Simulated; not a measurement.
# CH6SSi2: a spread of methods and bases, part 2 of 2

Gaussian basis; the settings change from run to run.

### Step 6. r2SCAN50/cc-pVDZ

Options: charge +1, multiplicity 2, atoms shaken by 0.15 Å, D3(BJ) dispersion, high accuracy.

The input, in.yaml:

```yaml
crystal:
  periodic: [false, false, false]
  atoms:
    - {symbol: C, position_ang: [-1.418568, 0.934829, -0.681459]}
    - {symbol: Si, position_ang: [-0.672569, -0.359316, 0.491433]}
    - {symbol: Si, position_ang: [1.798923, -0.321926, 0.849744]}
    - {symbol: S, position_ang: [0.986062, -1.743844, -0.813647]}
    - {symbol: H, position_ang: [-0.863750, 1.448772, -1.287825]}
    - {symbol: H, position_ang: [-1.925953, 1.509723, 0.094388]}
    - {symbol: H, position_ang: [-2.065438, 0.250314, -1.445615]}
    - {symbol: H, position_ang: [-1.154011, -1.633011, 1.057417]}
    - {symbol: H, position_ang: [2.237213, -0.926095, 1.996618]}
    - {symbol: H, position_ang: [2.549222, 0.816448, 0.408836]}
basis:
  gaussian: {orbitals: cc-pVDZ}
total_charge: 1
magnetization: {spin_polarized: true, initial_magnetization: 1}
hamiltonian: {xc: {name: r2SCAN50}, dispersion: d3bj}
accuracy: high
output: {forces: true}
```

The run is started by

```
$ dft run in.yaml --threads 2 --pin off --events-out ev --progress --plain --max-ram 4352MiB
```

The program printed, cut to the lines that bear on the results:

```text
Warning: the engine holds no damping parameters fitted to this dispersion correction and functional, so the run takes those fitted to r2scan50 beside the three-body term, which d3bj leaves out (hamiltonian.dispersion, under Limitations)
Functional definition: r2SCAN50
  name "r2SCAN50"
  cite "Bursch, Neugebauer, Ehlert & Grimme, J. Chem. Phys. 156, 134105 (2022) doi:10.1063/5.0086040"
  cite "Furness, Kaplan, Ning, Perdew & Sun, J. Phys. Chem. Lett. 11, 8208 (2020) doi:10.1021/acs.jpclett.0c02405"
  cite "Furness, Kaplan, Ning, Perdew & Sun, J. Phys. Chem. Lett. 11, 9248 (2020) doi:10.1021/acs.jpclett.0c03077"
  parent r2scan
[...]
2319 factors; integrals over basis functions are off by at most 3.7e-9 eV
[...]
mean field -27712.35331730 eV, -1018.4102003029 hartree, gradient 1.9e-8 eV, S^2 0.759343; 4 other end points of the search recorded, 0 dependent functions left out
[...]
reference -27712.35331864 eV, -1018.4102003524 hartree; 28, 27 occupied and 70, 71 virtual orbitals, 2319 factors
Total energy: -27712.45592247 eV, -1018.4139709737 hartree
Atom 0 at    -1.418568     0.934829    -0.681459 Å, force    -4.978585    -6.712577     2.484220 eV/Å
Atom 1 at    -0.672569    -0.359316     0.491433 Å, force     3.734552     0.309659    -1.106885 eV/Å
Atom 2 at     1.798923    -0.321926     0.849744 Å, force    -3.837967     0.414761    -1.866867 eV/Å
Atom 3 at     0.986062    -1.743844    -0.813647 Å, force     0.246445     0.925473     0.800208 eV/Å
Atom 4 at    -0.863750     1.448772    -1.287825 Å, force     4.226951     3.383354    -3.146342 eV/Å
Atom 5 at    -1.925953     1.509723     0.094388 Å, force    -0.801554     0.421485    -0.722246 eV/Å
Atom 6 at    -2.065438     0.250314    -1.445615 Å, force     0.740565     2.038790     2.288902 eV/Å
Atom 7 at    -1.154011    -1.633011     1.057417 Å, force    -0.731694     0.254627     0.047061 eV/Å
Atom 8 at     2.237213    -0.926095     1.996618 Å, force     0.957898    -1.554015     1.911534 eV/Å
Atom 9 at     2.549222     0.816448     0.408836 Å, force     0.443389     0.518443    -0.689586 eV/Å
Dipole moment:    -0.150221     0.269556     0.246600 e Å
```

It took 42 s on 2 threads of Arm Neoverse V1, shared host; peak memory 0.8 GiB.

Largest force 8.719 eV/Å, ⟨S²⟩ 0.759.

### Step 7. HSE06/6-31++G**

This run has a grid of angular degree 11, relativity set to none.

The input, in.yaml:

```yaml
crystal:
  periodic: [false, false, false]
  atoms:
    - {symbol: C, position_ang: [-1.338860, 0.779629, -0.768621]}
    - {symbol: Si, position_ang: [-0.420209, -0.492294, 0.234959]}
    - {symbol: Si, position_ang: [1.740058, -0.316268, 0.822381]}
    - {symbol: S, position_ang: [1.114576, -1.600883, -0.791687]}
    - {symbol: H, position_ang: [-0.640980, 1.400579, -1.331969]}
    - {symbol: H, position_ang: [-1.933204, 1.421996, -0.113825]}
    - {symbol: H, position_ang: [-2.015148, 0.289108, -1.473055]}
    - {symbol: H, position_ang: [-1.336294, -1.346391, 1.031642]}
    - {symbol: H, position_ang: [2.330942, -1.018677, 1.986904]}
    - {symbol: H, position_ang: [2.582218, 0.832000, 0.406272]}
basis:
  gaussian: {orbitals: "6-31++G**", final_grid: {core_spheres: 5, valence_spheres: 4, degree: 11}}
hamiltonian: {xc: {name: HSE06}, pseudopotentials: {relativity: none}}
output: {forces: true}
```

The command is unchanged.

The program printed, cut to the lines that bear on the results:

```text
Functional definition: HSE06
  name "HSE06"
  cite "Heyd, Scuseria & Ernzerhof, J. Chem. Phys. 118, 8207 (2003) doi:10.1063/1.1564060"
  cite "Krukau, Vydrov, Izmaylov & Scuseria, J. Chem. Phys. 125, 224106 (2006) doi:10.1063/1.2404663"
  cite "Heyd & Scuseria, J. Chem. Phys. 120, 7274 (2004) doi:10.1063/1.1668634"
  cite "Ernzerhof & Perdew, J. Chem. Phys. 109, 3313 (1998) doi:10.1063/1.476928"
  cite "Perdew, Burke & Ernzerhof, Phys. Rev. Lett. 77, 3865 (1996) doi:10.1103/PhysRevLett.77.3865"
  parent pbe
[...]
  # The whole range is PBE's own exchange, as in plane waves. The composition of these papers is wPBEh.
[...]
1083 factors; integrals over basis functions are off by at most 9.3e-4 eV
145 factors; integrals over basis functions are off by at most 1.1e-6 eV
[...]
Atom 0 at    -1.338860     0.779629    -0.768621 Å, force     0.035188    -0.022000    -0.022514 eV/Å
Atom 1 at    -0.420209    -0.492294     0.234959 Å, force    -0.248218    -0.040671     0.125632 eV/Å
Atom 2 at     1.740058    -0.316268     0.822381 Å, force     0.181674     0.100482     0.147291 eV/Å
Atom 3 at     1.114576    -1.600883    -0.791687 Å, force     0.080145    -0.207985    -0.258765 eV/Å
Atom 4 at    -0.640980     1.400579    -1.331969 Å, force     0.050940     0.059057    -0.044017 eV/Å
Atom 5 at    -1.933204     1.421996    -0.113825 Å, force    -0.076526     0.117185     0.037086 eV/Å
Atom 6 at    -2.015148     0.289108    -1.473055 Å, force    -0.037215    -0.016145    -0.046672 eV/Å
Atom 7 at    -1.336294    -1.346391     1.031642 Å, force    -0.011494    -0.038231     0.034368 eV/Å
Atom 8 at     2.330942    -1.018677     1.986904 Å, force     0.009890    -0.001912     0.042653 eV/Å
Atom 9 at     2.582218     0.832000     0.406272 Å, force     0.015614     0.050220    -0.015062 eV/Å
Dipole moment:    -0.253322     0.388014     0.184365 e Å
```

Run time: 2.7 s. Hardware: 2 threads of Arm Neoverse V1, shared host; peak memory 0.25 GiB.

Largest force 0.342 eV/Å, dipole 2.40 D.

### Step 8. B97/def2-SVP

Options: charge -1, multiplicity 2, atoms shaken by 0.15 Å, a point charge of 2.00 e beside it.

The input, in.yaml:

```yaml
crystal:
  periodic: [false, false, false]
  atoms:
    - {symbol: C, position_ang: [-1.583980, 0.925522, -0.527455]}
    - {symbol: Si, position_ang: [-0.471905, -0.502507, 0.403338]}
    - {symbol: Si, position_ang: [1.689455, -0.280548, 0.801043]}
    - {symbol: S, position_ang: [1.011526, -1.707841, -0.917538]}
    - {symbol: H, position_ang: [-1.098076, 1.586432, -1.421173]}
    - {symbol: H, position_ang: [-1.801159, 1.280219, -0.132977]}
    - {symbol: H, position_ang: [-2.091364, 0.354408, -1.485858]}
    - {symbol: H, position_ang: [-1.299189, -1.227346, 1.094044]}
    - {symbol: H, position_ang: [2.366359, -0.849805, 2.070623]}
    - {symbol: H, position_ang: [2.466463, 0.821738, 0.055319]}
basis:
  gaussian: {orbitals: def2-SVP, point_charges: [{charge: 2.00, position_ang: [7.321, 0.398, -0.817]}]}
total_charge: -1
magnetization: {spin_polarized: true, initial_magnetization: 1}
hamiltonian: {xc: {name: B97}}
```

Same command.

The program printed, cut to the lines that bear on the results:

```text
Functional definition: B97
  name "B97"
  cite "Becke, J. Chem. Phys. 107, 8554 (1997) doi:10.1063/1.475007"
[...]
      + integral(e_c_pw_opposite_spin*poly(b97_u_opposite, cos0, cos1, cos2))
948 factors; integrals over basis functions are off by at most 1.1e-3 eV
[...]
mean field -27698.78333465 eV, -1017.9115126386 hartree, gradient 1.7e-5 eV, S^2 0.754350; 5 other end points of the search recorded, 0 dependent functions left out
reference -27698.78335953 eV, -1017.9115135529 hartree; 29, 28 occupied and 69, 70 virtual orbitals, 948 factors
Total energy: -27698.78335953 eV, -1017.9115135529 hartree
```

Wall time 15 s (2 threads of Arm Neoverse V1, shared host); peak memory 0.37 GiB.

⟨S²⟩ 0.754.

### Step 9. RPBE/cc-pVDZ

Set apart from the defaults: the search for lower states set to full.

The input, in.yaml:

```yaml
crystal:
  periodic: [false, false, false]
  atoms:
    - {symbol: C, position_ang: [-1.338860, 0.779629, -0.768621]}
    - {symbol: Si, position_ang: [-0.420209, -0.492294, 0.234959]}
    - {symbol: Si, position_ang: [1.740058, -0.316268, 0.822381]}
    - {symbol: S, position_ang: [1.114576, -1.600883, -0.791687]}
    - {symbol: H, position_ang: [-0.640980, 1.400579, -1.331969]}
    - {symbol: H, position_ang: [-1.933204, 1.421996, -0.113825]}
    - {symbol: H, position_ang: [-2.015148, 0.289108, -1.473055]}
    - {symbol: H, position_ang: [-1.336294, -1.346391, 1.031642]}
    - {symbol: H, position_ang: [2.330942, -1.018677, 1.986904]}
    - {symbol: H, position_ang: [2.582218, 0.832000, 0.406272]}
basis:
  gaussian: {orbitals: cc-pVDZ}
hamiltonian: {xc: {name: RPBE}}
scf: {lower_state_search: full}
output: {forces: true}
```

Same command.

The program printed, cut to the lines that bear on the results:

```text
Functional definition: RPBE
  name "RPBE"
  cite "Hammer, Hansen & Nørskov, Phys. Rev. B 59, 7413 (1999) doi:10.1103/PhysRevB.59.7413"
  cite "Perdew, Burke & Ernzerhof, Phys. Rev. Lett. 77, 3865 (1996) doi:10.1103/PhysRevLett.77.3865"
[...]
1255 factors; their error is unknown
[...]
mean field -27723.98701270 eV, -1018.8377307235 hartree, gradient 3.9e-5 eV, S^2 0.000000; 0 other end points of the search recorded, 0 dependent functions left out
[...]
reference -27723.98705188 eV, -1018.8377321631 hartree; 28, 28 occupied and 70, 70 virtual orbitals, 1255 factors
Total energy: -27723.98705188 eV, -1018.8377321631 hartree
Atom 0 at    -1.338860     0.779629    -0.768621 Å, force    -0.044658     0.086973    -0.053952 eV/Å
Atom 1 at    -0.420209    -0.492294     0.234959 Å, force    -0.347630     0.127762     0.367579 eV/Å
Atom 2 at     1.740058    -0.316268     0.822381 Å, force     0.229416     0.338795     0.464385 eV/Å
Atom 3 at     1.114576    -1.600883    -0.791687 Å, force     0.336969    -0.859431    -0.936768 eV/Å
Atom 4 at    -0.640980     1.400579    -1.331969 Å, force     0.350469     0.334078    -0.302514 eV/Å
Atom 5 at    -1.933204     1.421996    -0.113825 Å, force    -0.319535     0.342562     0.338004 eV/Å
Atom 6 at    -2.015148     0.289108    -1.473055 Å, force    -0.365035    -0.251221    -0.374203 eV/Å
Atom 7 at    -1.336294    -1.346391     1.031642 Å, force    -0.282329    -0.262372     0.257694 eV/Å
Atom 8 at     2.330942    -1.018677     1.986904 Å, force     0.183078    -0.213892     0.363925 eV/Å
Atom 9 at     2.582218     0.832000     0.406272 Å, force     0.259255     0.356746    -0.124149 eV/Å
Dipole moment:    -0.242051     0.331356     0.101301 e Å
```

Wall time 2 s (2 threads of Arm Neoverse V1, shared host).

Largest force 1.315 eV/Å, dipole 2.03 D.

### Step 10. All runs side by side

| level | charge | multiplicity | geometry | functions | energy (eV) | time |
| --- | --- | --- | --- | --- | --- | --- |
| r2SCAN0/cc-pVTZ | 0 | 1 | relaxed | 216 | -27724.983 | 19 s |
| r2SCAN50/6-31++G** | 1 | 2 | relaxed, point charge | 124 | -27711.613 | 12 s |
| r2SCAN/def2-SVP | -1 | 2 | relaxed | 98 | -27712.802 | 15 s |
| B3LYP/cc-pVTZ-DK | 0 | 3 | shaken | 216 | -27788.420 | 29 s |
| r2SCAN50/cc-pVDZ | 1 | 2 | shaken | 98 | -27712.456 | 42 s |
| HSE06/6-31++G** | 0 | 1 | relaxed | 124 | -27712.929 | 2.7 s |
| B97/def2-SVP | -1 | 2 | shaken, point charge | 98 | -27698.783 | 15 s |
| RPBE/cc-pVDZ | 0 | 1 | relaxed | 98 | -27723.987 | 2 s |

### Step 11. Summary of results

What follows sums up all 2 parts.

| quantity | value |
| --- | --- |
| runs | 8 |
| quickest | RPBE/cc-pVDZ, 2 s |
| slowest | r2SCAN50/cc-pVDZ, 42 s |
| spread of total energies, same state and geometry | 12.1 eV |
| dipole, same state and geometry | 2.03 to 2.40 D |

Run time spans a factor of 20, from RPBE/cc-pVDZ to r2SCAN50/cc-pVDZ. The jobs differ in tasks and options as well as level. Total energies at one charge and spin differ by 12 eV between levels, so only differences within one level mean anything. At the PBE0-D4/def2-TZVP geometry and in the same state, runs without warnings or point charges leave forces up to 1.32 eV/Å (RPBE/cc-pVDZ). At that geometry and state the dipole changes by 18 % between the lowest and highest value.
